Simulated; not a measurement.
# Na: equation of state, part 2 of 3

Aim: scale the cell of Na up and down at fixed shape and fractional positions, and get the equilibrium volume and bulk modulus with LAPW, PAW and all-electron datasets made for the crystal.

DFT PBE; a database cell (COD). «Crystal datasets» are all-electron PAW datasets made for this crystal. Earlier steps stand in the parts before.

## Step 14: Volume × 0.99, PAW

This is Na in the hcp structure; at room conditions it is bcc.

input.yaml reads:

```yaml
crystal:
  lattice:
    - [3.754402238, 0.0, 0.0]
    - [-1.877201119, 3.2514077141, 0.0]
    - [0.0, 0.0, 6.1334179065]
  atoms:
    - { symbol: Na, position: [0.3333333333, 0.6666666667, 0.25] }
    - { symbol: Na, position: [0.6666666667, 0.3333333333, 0.75] }
kpoints:
  mp_grid: { grid: [13, 13, 7] }
scf:
  occupations: { method: fermi_dirac, width: 0.05 }
hamiltonian:
  xc: pbe
  pseudopotentials: { kind: paw }
output:
  forces: true
  stress: true
  eigenvalues: true
  efg: { contact_densities: true }
  write_density: true
  write_potential: true
  elf: true
  volumetric_format: npy
```

Command:

```bash
dft run input.yaml --threads 1 --pin off --max-ram 3072MiB --backend cpu --events-out ev --progress --plain --runs-dir out
```

Output, shortened:

```text
[...]
Pseudopotentials: kind: paw
Pseudopotential: Na, paw, valence charge 9, recommended cutoff 420 eV (normal)
Functional definition: PBE
[...]
Crystal: 2 atoms, lattice volume = 74.871 Å³
Basis set: ecut = 420 eV, 1461 PW (Γ), exchange–correlation on 54×54×90 points (8 copies of the dense FFT grid, shifted against one another)
Bands: 13, of which v1, the nominal top of the filled ones, is band 9 counted from 1 (8 counted from 0)
[...]
            electrostatic potential = -971.475696 V   contact ρ = 5906.801493 e/Å³
  atom   2  Na V_zz =    -0.025519   η = 0.0000   by run symmetry: allowed
            electrostatic potential = -971.475696 V   contact ρ = 5906.801493 e/Å³
--- Band table (eV; the first three rows and the last of 84) ---
  k-point 0: bands = ["-51.3006", "-51.2989", "-23.2389", "-23.2104", "-23.2104", "-23.2057", "-23.2057", "-23.2052", "-1.5573", "2.2476", "2.6466", "11.6259", "11.6259"]
[...]
```

Wall time 2.4 s (1 thread of Intel Xeon 6975P-C (Granite Rapids), shared host); peak memory 0.4 GiB.

Result: pressure -0.07 GPa; no gap; Vzz Na1 -0.03 (η = 0.00) (10²¹ V/m²).

## Step 15: Volume × 0.99, crystal datasets

input.yaml: that of step 14 with these lines changed.

```diff
@@ -14,3 +14,3 @@
   xc: pbe
-  pseudopotentials: { kind: paw }
+  pseudopotentials: { kind: all_electron, datasets: crystal }
 output:
@@ -20,5 +20 @@
   efg: { contact_densities: true }
-  write_density: true
-  write_potential: true
-  elf: true
-  volumetric_format: npy
```

Command:

```bash
dft run input.yaml --threads 1 --pin off --max-ram 3072MiB --backend cpu --events-out ev --progress --plain --runs-dir out
```

Output, shortened:

```text
[...]
[... 3 set-up lines as earlier in the session ...]
[...]
Crystal: 2 atoms, lattice volume = 74.871 Å³
Basis set: ecut = 160 eV, 337 PW (Γ), exchange–correlation on 32×32×54 points (8 copies of the dense FFT grid, shifted against one another)
[...]
  atom   1  Na V_zz =    -0.025368   η = 0.0000   by run symmetry: allowed
            electrostatic potential = -971.441627 V   contact ρ = 5909.639616 e/Å³
  atom   2  Na V_zz =    -0.025368   η = 0.0000   by run symmetry: allowed
            electrostatic potential = -971.441627 V   contact ρ = 5909.639616 e/Å³
--- Band table (eV; the first three rows and the last of 84) ---
  k-point 0: bands = ["-51.4497", "-51.4480", "-23.3888", "-23.3603", "-23.3603", "-23.3556", "-23.3556", "-23.3551", "-1.7027", "2.1035", "2.5014"]
[...]
```

Wall time 3.6 s (1 thread of Intel Xeon 6975P-C (Granite Rapids), shared host); peak memory 0.35 GiB.

In short: pressure -0.07 GPa; no gap; Vzz Na1 -0.03 (η = 0.00) (10²¹ V/m²).

## Step 16: Volume × 1.01, LAPW

input.yaml reads:

```yaml
crystal:
  lattice:
    - [3.779516043, 0.0, 0.0]
    - [-1.8897580215, 3.2731569073, 0.0]
    - [0.0, 0.0, 6.1744453329]
  atoms:
    - { symbol: Na, position: [0.3333333333, 0.6666666667, 0.25] }
    - { symbol: Na, position: [0.6666666667, 0.3333333333, 0.75] }
kpoints:
  mp_grid: { grid: [13, 13, 7] }
  band_path:
    path:
      - [0.0, 0.0, 0.0]
      - [0.5, 0.0, 0.0]
      - [0.3333333333, 0.3333333333, 0.0]
      - [0.0, 0.0, 0.0]
      - [0.0, 0.0, 0.5]
      - [0.5, 0.0, 0.5]
      - [0.3333333333, 0.3333333333, 0.5]
      - [0.0, 0.0, 0.5]
      - [0.5, 0.0, 0.5]
    npoints: 5
scf:
  occupations: { method: fermi_dirac, width: 0.05 }
hamiltonian:
  xc: pbe
  pseudopotentials: { kind: all_electron, lapw: { basis_error: 0.00025 } }
output:
  forces: true
  stress: true
  eigenvalues: true
```

Command:

```bash
dft run input.yaml --threads 1 --pin off --max-ram 3072MiB --backend cpu --events-out ev --progress --plain --runs-dir out
```

Output, shortened:

```text
LAPW: plane waves up to 4.802 Å⁻¹, error target 2.5e-4 eV per atom; small_component_spin mean_spin; Na in spheres of 1.890 Å, 9 of its electrons in bands, Dirac shells []
[...]
[... 3 set-up lines as earlier in the session ...]
[...]
Crystal: 2 atoms, lattice volume = 76.384 Å³
[...]
  atom   2  Na     0.00000000    -0.00000000     0.00000000
[...]
--- Stress (GPa, compression-positive) ---
       -0.247972      -0.000000       0.000000
       -0.000000      -0.247972       0.000000
        0.000000       0.000000      -0.131102
  P = ⅓ Tr σ = -0.2090 GPa (-2.090 kbar)
--- Band table (eV; the first three rows and the last of 84) ---
  k-point 0: bands = ["-51.5453", "-51.5437", "-23.4827", "-23.4563", "-23.4563", "-23.4519", "-23.4519", "-23.4514", "-1.7422", "2.0211", "2.4000", "11.2894", "11.2894"]
[...]
```

Run time: 4 s. Hardware: 1 thread of Intel Xeon 6975P-C (Granite Rapids), shared host; peak memory 0.29 GiB.

In short: pressure -0.21 GPa; no gap.

## Step 17: Volume × 1.01, PAW

input.yaml reads:

```yaml
crystal:
  lattice:
    - [3.779516043, 0.0, 0.0]
    - [-1.8897580215, 3.2731569073, 0.0]
    - [0.0, 0.0, 6.1744453329]
  atoms:
    - { symbol: Na, position: [0.3333333333, 0.6666666667, 0.25] }
    - { symbol: Na, position: [0.6666666667, 0.3333333333, 0.75] }
kpoints:
  mp_grid: { grid: [13, 13, 7] }
scf:
  occupations: { method: fermi_dirac, width: 0.05 }
hamiltonian:
  xc: pbe
  pseudopotentials: { kind: paw }
output:
  forces: true
  stress: true
  eigenvalues: true
  efg: { contact_densities: true }
```

Command:

```bash
dft run input.yaml --threads 1 --pin off --max-ram 3072MiB --backend cpu --events-out ev --progress --plain --runs-dir out
```

Output, shortened:

```text
[...]
[... 3 set-up lines as earlier in the session ...]
[...]
Crystal: 2 atoms, lattice volume = 76.384 Å³
Basis set: ecut = 420 eV, 1509 PW (Γ), exchange–correlation on 54×54×90 points (8 copies of the dense FFT grid, shifted against one another)
Bands: 13, of which v1, the nominal top of the filled ones, is band 9 counted from 1 (8 counted from 0)
[...]
            electrostatic potential = -971.374192 V   contact ρ = 5906.756310 e/Å³
  atom   2  Na V_zz =    -0.023666   η = 0.0000   by run symmetry: allowed
            electrostatic potential = -971.374192 V   contact ρ = 5906.756310 e/Å³
--- Band table (eV; the first three rows and the last of 84) ---
  k-point 0: bands = ["-51.3994", "-51.3979", "-23.3361", "-23.3097", "-23.3097", "-23.3053", "-23.3053", "-23.3048", "-1.5997", "2.1624", "2.5423", "11.4313", "11.4313"]
[...]
```

Run time: 1.9 s. Hardware: 1 thread of Intel Xeon 6975P-C (Granite Rapids), shared host; peak memory 0.39 GiB.

Result: pressure -0.22 GPa; no gap; Vzz Na1 -0.02 (η = 0.00) (10²¹ V/m²).

## Step 18: Volume × 1.01, crystal datasets

input.yaml: that of step 17 with these lines changed.

```diff
@@ -14,3 +14,3 @@
   xc: pbe
-  pseudopotentials: { kind: paw }
+  pseudopotentials: { kind: all_electron, datasets: crystal }
 output:
```

Command:

```bash
dft run input.yaml --threads 1 --pin off --max-ram 3072MiB --backend cpu --events-out ev --progress --plain --runs-dir out
```

Output, shortened:

```text
[...]
[... 3 set-up lines as earlier in the session ...]
[...]
Crystal: 2 atoms, lattice volume = 76.384 Å³
Basis set: ecut = 160 eV, 337 PW (Γ), exchange–correlation on 32×32×54 points (8 copies of the dense FFT grid, shifted against one another)
[...]
  atom   1  Na V_zz =    -0.024519   η = 0.0000   by run symmetry: allowed
            electrostatic potential = -971.340958 V   contact ρ = 5909.594396 e/Å³
  atom   2  Na V_zz =    -0.024519   η = 0.0000   by run symmetry: allowed
            electrostatic potential = -971.340958 V   contact ρ = 5909.594396 e/Å³
--- Band table (eV; the first three rows and the last of 84) ---
  k-point 0: bands = ["-51.5456", "-51.5441", "-23.4831", "-23.4566", "-23.4566", "-23.4522", "-23.4522", "-23.4517", "-1.7422", "2.0212", "2.4001"]
[...]
```

Wall time 3.9 s (1 thread of Intel Xeon 6975P-C (Granite Rapids), shared host); peak memory 0.35 GiB.

In short: pressure -0.21 GPa; no gap; Vzz Na1 -0.02 (η = 0.00) (10²¹ V/m²).

## Step 19: Volume × 1.02, LAPW

input.yaml reads:

```yaml
crystal:
  lattice:
    - [3.7919487511, 0.0, 0.0]
    - [-1.8959743756, 3.2839239483, 0.0]
    - [0.0, 0.0, 6.1947561546]
  atoms:
    - { symbol: Na, position: [0.3333333333, 0.6666666667, 0.25] }
    - { symbol: Na, position: [0.6666666667, 0.3333333333, 0.75] }
kpoints:
  mp_grid: { grid: [13, 13, 7] }
  band_path:
    path:
      - [0.0, 0.0, 0.0]
      - [0.5, 0.0, 0.0]
      - [0.3333333333, 0.3333333333, 0.0]
      - [0.0, 0.0, 0.0]
      - [0.0, 0.0, 0.5]
      - [0.5, 0.0, 0.5]
      - [0.3333333333, 0.3333333333, 0.5]
      - [0.0, 0.0, 0.5]
      - [0.5, 0.0, 0.5]
    npoints: 5
scf:
  occupations: { method: fermi_dirac, width: 0.05 }
hamiltonian:
  xc: pbe
  pseudopotentials: { kind: all_electron, lapw: { basis_error: 0.00025 } }
output:
  forces: true
  stress: true
  eigenvalues: true
```

Command:

```bash
dft run input.yaml --threads 1 --pin off --max-ram 3072MiB --backend cpu --events-out ev --progress --plain --runs-dir out
```

Output, shortened:

```text
LAPW: plane waves up to 4.779 Å⁻¹, error target 2.5e-4 eV per atom; small_component_spin mean_spin; Na in spheres of 1.896 Å, 9 of its electrons in bands, Dirac shells []
[...]
[... 3 set-up lines as earlier in the session ...]
[...]
Crystal: 2 atoms, lattice volume = 77.140 Å³
[...]
  atom   2  Na     0.00000000     0.00000000     0.00000000
[...]
--- Stress (GPa, compression-positive) ---
       -0.313929      -0.000000       0.000000
       -0.000000      -0.313929       0.000000
        0.000000       0.000000      -0.200134
  P = ⅓ Tr σ = -0.2760 GPa (-2.760 kbar)
--- Band table (eV; the first three rows and the last of 84) ---
  k-point 0: bands = ["-51.5921", "-51.5906", "-23.5288", "-23.5033", "-23.5033", "-23.4990", "-23.4990", "-23.4986", "-1.7612", "1.9812", "2.3508", "11.1959", "11.1959"]
[...]
```

Run time: 4 s. Hardware: 1 thread of Intel Xeon 6975P-C (Granite Rapids), shared host; peak memory 0.28 GiB.

Result: pressure -0.28 GPa; no gap.

## Step 20: Volume × 1.02, LAPW

input.yaml: that of step 19 with these lines changed.

```diff
@@ -10,14 +10,2 @@
   mp_grid: { grid: [13, 13, 7] }
-  band_path:
-    path:
-      - [0.0, 0.0, 0.0]
-      - [0.5, 0.0, 0.0]
-      - [0.3333333333, 0.3333333333, 0.0]
-      - [0.0, 0.0, 0.0]
-      - [0.0, 0.0, 0.5]
-      - [0.5, 0.0, 0.5]
-      - [0.3333333333, 0.3333333333, 0.5]
-      - [0.0, 0.0, 0.5]
-      - [0.5, 0.0, 0.5]
-    npoints: 5
 scf:
```

Command:

```bash
dft run input.yaml --threads 1 --pin off --max-ram 3072MiB --backend cpu --events-out ev --progress --plain --runs-dir out
```

Output, shortened:

```text
LAPW: plane waves up to 4.779 Å⁻¹, error target 2.5e-4 eV per atom; small_component_spin mean_spin; Na in spheres of 1.896 Å, 9 of its electrons in bands, Dirac shells []
[...]
[... 3 set-up lines as earlier in the session ...]
[...]
Crystal: 2 atoms, lattice volume = 77.140 Å³
[...]
  atom   2  Na     0.00000000     0.00000000     0.00000000
[...]
--- Stress (GPa, compression-positive) ---
       -0.313929      -0.000000       0.000000
       -0.000000      -0.313929       0.000000
        0.000000       0.000000      -0.200134
  P = ⅓ Tr σ = -0.2760 GPa (-2.760 kbar)
--- Band table (eV; the first three rows and the last of 84) ---
  k-point 0: bands = ["-51.5921", "-51.5906", "-23.5288", "-23.5033", "-23.5033", "-23.4990", "-23.4990", "-23.4986", "-1.7612", "1.9812", "2.3508", "11.1959", "11.1959"]
[...]
```

It took 3.3 s on 1 thread of Intel Xeon 6975P-C (Granite Rapids), shared host; peak memory 0.29 GiB.

Result: pressure -0.28 GPa; no gap.

## Step 21: Volume × 1.02, PAW

input.yaml: that of step 20 with these lines changed.

```diff
@@ -14,3 +14,3 @@
   xc: pbe
-  pseudopotentials: { kind: all_electron, lapw: { basis_error: 0.00025 } }
+  pseudopotentials: { kind: paw }
 output:
@@ -19 +19,2 @@
   eigenvalues: true
+  efg: { contact_densities: true }
```

Command:

```bash
dft run input.yaml --threads 1 --pin off --max-ram 3072MiB --backend cpu --events-out ev --progress --plain --runs-dir out
```

Output, shortened:

```text
[...]
[... 3 set-up lines as earlier in the session ...]
[...]
Crystal: 2 atoms, lattice volume = 77.140 Å³
Basis set: ecut = 420 eV, 1521 PW (Γ), exchange–correlation on 54×54×90 points (8 copies of the dense FFT grid, shifted against one another)
Bands: 13, of which v1, the nominal top of the filled ones, is band 9 counted from 1 (8 counted from 0)
[...]
            electrostatic potential = -971.324870 V   contact ρ = 5906.734569 e/Å³
  atom   2  Na V_zz =    -0.027935   η = 0.0000   by run symmetry: allowed
            electrostatic potential = -971.324870 V   contact ρ = 5906.734569 e/Å³
--- Band table (eV; the first three rows and the last of 84) ---
  k-point 0: bands = ["-51.4476", "-51.4462", "-23.3836", "-23.3581", "-23.3581", "-23.3539", "-23.3539", "-23.3534", "-1.6201", "2.1212", "2.4917", "11.3365", "11.3365"]
[...]
```

It took 2.1 s on 1 thread of Intel Xeon 6975P-C (Granite Rapids), shared host; peak memory 0.39 GiB.

Read from it: pressure -0.29 GPa; no gap; Vzz Na1 -0.03 (η = 0.00) (10²¹ V/m²).

## Step 22: Volume × 1.02, crystal datasets

input.yaml: that of step 21 with these lines changed.

```diff
@@ -14,3 +14,3 @@
   xc: pbe
-  pseudopotentials: { kind: paw }
+  pseudopotentials: { kind: all_electron, datasets: crystal }
 output:
```

Command:

```bash
dft run input.yaml --threads 1 --pin off --max-ram 3072MiB --backend cpu --events-out ev --progress --plain --runs-dir out
```

Output, shortened:

```text
[...]
[... 3 set-up lines as earlier in the session ...]
[...]
Crystal: 2 atoms, lattice volume = 77.140 Å³
Basis set: ecut = 160 eV, 337 PW (Γ), exchange–correlation on 32×32×54 points (8 copies of the dense FFT grid, shifted against one another)
[...]
  atom   1  Na V_zz =    -0.024105   η = 0.0000   by run symmetry: allowed
            electrostatic potential = -971.291894 V   contact ρ = 5909.572533 e/Å³
  atom   2  Na V_zz =    -0.024105   η = 0.0000   by run symmetry: allowed
            electrostatic potential = -971.291894 V   contact ρ = 5909.572533 e/Å³
--- Band table (eV; the first three rows and the last of 84) ---
  k-point 0: bands = ["-51.5924", "-51.5909", "-23.5291", "-23.5036", "-23.5036", "-23.4993", "-23.4993", "-23.4989", "-1.7612", "1.9813", "2.3509"]
[...]
```

It took 5.4 s on 1 thread of Intel Xeon 6975P-C (Granite Rapids), shared host; peak memory 0.35 GiB.

In short: pressure -0.28 GPa; no gap; Vzz Na1 -0.02 (η = 0.00) (10²¹ V/m²).

## Step 23: Volume × 1.04, LAPW

input.yaml reads:

```yaml
crystal:
  lattice:
    - [3.8165724849, 0.0, 0.0]
    - [-1.9082862425, 3.3052487273, 0.0]
    - [0.0, 0.0, 6.2349829711]
  atoms:
    - { symbol: Na, position: [0.3333333333, 0.6666666667, 0.25] }
    - { symbol: Na, position: [0.6666666667, 0.3333333333, 0.75] }
kpoints:
  mp_grid: { grid: [13, 13, 7] }
  band_path:
    path:
      - [0.0, 0.0, 0.0]
      - [0.5, 0.0, 0.0]
      - [0.3333333333, 0.3333333333, 0.0]
      - [0.0, 0.0, 0.0]
      - [0.0, 0.0, 0.5]
      - [0.5, 0.0, 0.5]
      - [0.3333333333, 0.3333333333, 0.5]
      - [0.0, 0.0, 0.5]
      - [0.5, 0.0, 0.5]
    npoints: 5
scf:
  occupations: { method: fermi_dirac, width: 0.05 }
hamiltonian:
  xc: pbe
  pseudopotentials: { kind: all_electron, lapw: { basis_error: 0.00025 } }
output:
  forces: true
  stress: true
  eigenvalues: true
```

Command:

```bash
dft run input.yaml --threads 1 --pin off --max-ram 3072MiB --backend cpu --events-out ev --progress --plain --runs-dir out
```

Output, shortened:

```text
LAPW: plane waves up to 4.733 Å⁻¹, error target 2.5e-4 eV per atom; small_component_spin mean_spin; Na in spheres of 1.908 Å, 9 of its electrons in bands, Dirac shells []
[...]
[... 3 set-up lines as earlier in the session ...]
[...]
Crystal: 2 atoms, lattice volume = 78.653 Å³
[...]
  atom   2  Na     0.00000000     0.00000000     0.00000000
[...]
--- Stress (GPa, compression-positive) ---
       -0.436822      -0.000000       0.000000
        0.000000      -0.436822       0.000000
        0.000000       0.000000      -0.328901
  P = ⅓ Tr σ = -0.4008 GPa (-4.008 kbar)
--- Band table (eV; the first three rows and the last of 84) ---
  k-point 0: bands = ["-51.6835", "-51.6822", "-23.6187", "-23.5951", "-23.5951", "-23.5911", "-23.5911", "-23.5906", "-1.7978", "1.9039", "2.2552", "11.0136", "11.0136"]
[...]
```

Wall time 4.1 s (1 thread of Intel Xeon 6975P-C (Granite Rapids), shared host); peak memory 0.29 GiB.

In short: pressure -0.40 GPa; no gap.

## Step 24: Volume × 1.04, LAPW

input.yaml: that of step 23 with these lines changed.

```diff
@@ -10,14 +10,2 @@
   mp_grid: { grid: [13, 13, 7] }
-  band_path:
-    path:
-      - [0.0, 0.0, 0.0]
-      - [0.5, 0.0, 0.0]
-      - [0.3333333333, 0.3333333333, 0.0]
-      - [0.0, 0.0, 0.0]
-      - [0.0, 0.0, 0.5]
-      - [0.5, 0.0, 0.5]
-      - [0.3333333333, 0.3333333333, 0.5]
-      - [0.0, 0.0, 0.5]
-      - [0.5, 0.0, 0.5]
-    npoints: 5
 scf:
```

Command:

```bash
dft run input.yaml --threads 1 --pin off --max-ram 3072MiB --backend cpu --events-out ev --progress --plain --runs-dir out
```

Output, shortened:

```text
LAPW: plane waves up to 4.733 Å⁻¹, error target 2.5e-4 eV per atom; small_component_spin mean_spin; Na in spheres of 1.908 Å, 9 of its electrons in bands, Dirac shells []
[...]
[... 3 set-up lines as earlier in the session ...]
[...]
Crystal: 2 atoms, lattice volume = 78.653 Å³
[...]
  atom   2  Na     0.00000000     0.00000000     0.00000000
[...]
--- Stress (GPa, compression-positive) ---
       -0.436822      -0.000000       0.000000
        0.000000      -0.436822       0.000000
        0.000000       0.000000      -0.328901
  P = ⅓ Tr σ = -0.4008 GPa (-4.008 kbar)
--- Band table (eV; the first three rows and the last of 84) ---
  k-point 0: bands = ["-51.6835", "-51.6822", "-23.6187", "-23.5951", "-23.5951", "-23.5911", "-23.5911", "-23.5906", "-1.7978", "1.9039", "2.2552", "11.0136", "11.0136"]
[...]
```

Wall time 3.3 s (1 thread of Intel Xeon 6975P-C (Granite Rapids), shared host); peak memory 0.28 GiB.

Result: pressure -0.40 GPa; no gap.

## Step 25: Volume × 1.04, PAW

input.yaml: that of step 24 with these lines changed.

```diff
@@ -14,3 +14,3 @@
   xc: pbe
-  pseudopotentials: { kind: all_electron, lapw: { basis_error: 0.00025 } }
+  pseudopotentials: { kind: paw }
 output:
@@ -19 +19,6 @@
   eigenvalues: true
+  efg: { contact_densities: true }
+  write_density: true
+  write_potential: true
+  elf: true
+  volumetric_format: npy
```

Command:

```bash
dft run input.yaml --threads 1 --pin off --max-ram 3072MiB --backend cpu --events-out ev --progress --plain --runs-dir out
```

Output, shortened:

```text
[...]
[... 3 set-up lines as earlier in the session ...]
[...]
Crystal: 2 atoms, lattice volume = 78.653 Å³
Basis set: ecut = 420 eV, 1521 PW (Γ), exchange–correlation on 54×54×90 points (8 copies of the dense FFT grid, shifted against one another)
Bands: 13, of which v1, the nominal top of the filled ones, is band 9 counted from 1 (8 counted from 0)
[...]
            electrostatic potential = -971.228783 V   contact ρ = 5906.693280 e/Å³
  atom   2  Na V_zz =    -0.022546   η = 0.0000   by run symmetry: allowed
            electrostatic potential = -971.228783 V   contact ρ = 5906.693280 e/Å³
--- Band table (eV; the first three rows and the last of 84) ---
  k-point 0: bands = ["-51.5420", "-51.5407", "-23.4766", "-23.4529", "-23.4529", "-23.4489", "-23.4489", "-23.4485", "-1.6595", "2.0413", "2.3933", "11.1516", "11.1516"]
[...]
```

It took 2.4 s on 1 thread of Intel Xeon 6975P-C (Granite Rapids), shared host; peak memory 0.4 GiB.

Result: pressure -0.41 GPa; no gap; Vzz Na1 -0.02 (η = 0.00) (10²¹ V/m²).

## Step 26: Volume × 1.04, crystal datasets

input.yaml: that of step 25 with these lines changed.

```diff
@@ -14,3 +14,3 @@
   xc: pbe
-  pseudopotentials: { kind: paw }
+  pseudopotentials: { kind: all_electron, datasets: crystal }
 output:
@@ -20,5 +20 @@
   efg: { contact_densities: true }
-  write_density: true
-  write_potential: true
-  elf: true
-  volumetric_format: npy
```

Command:

```bash
dft run input.yaml --threads 1 --pin off --max-ram 3072MiB --backend cpu --events-out ev --progress --plain --runs-dir out
```

Output, shortened:

```text
[...]
[... 3 set-up lines as earlier in the session ...]
[...]
Crystal: 2 atoms, lattice volume = 78.653 Å³
Basis set: ecut = 160 eV, 373 PW (Γ), exchange–correlation on 32×32×54 points (8 copies of the dense FFT grid, shifted against one another)
[...]
  atom   1  Na V_zz =    -0.023319   η = 0.0000   by run symmetry: allowed
            electrostatic potential = -971.196074 V   contact ρ = 5909.530532 e/Å³
  atom   2  Na V_zz =    -0.023319   η = 0.0000   by run symmetry: allowed
            electrostatic potential = -971.196074 V   contact ρ = 5909.530532 e/Å³
--- Band table (eV; the first three rows and the last of 84) ---
  k-point 0: bands = ["-51.6838", "-51.6824", "-23.6190", "-23.5954", "-23.5954", "-23.5914", "-23.5914", "-23.5909", "-1.7978", "1.9040", "2.2552"]
[...]
```

Wall time 3.7 s (1 thread of Intel Xeon 6975P-C (Granite Rapids), shared host); peak memory 0.36 GiB.

Result: pressure -0.40 GPa; no gap; Vzz Na1 -0.02 (η = 0.00) (10²¹ V/m²).

(Part 2 of 3 ends here.)
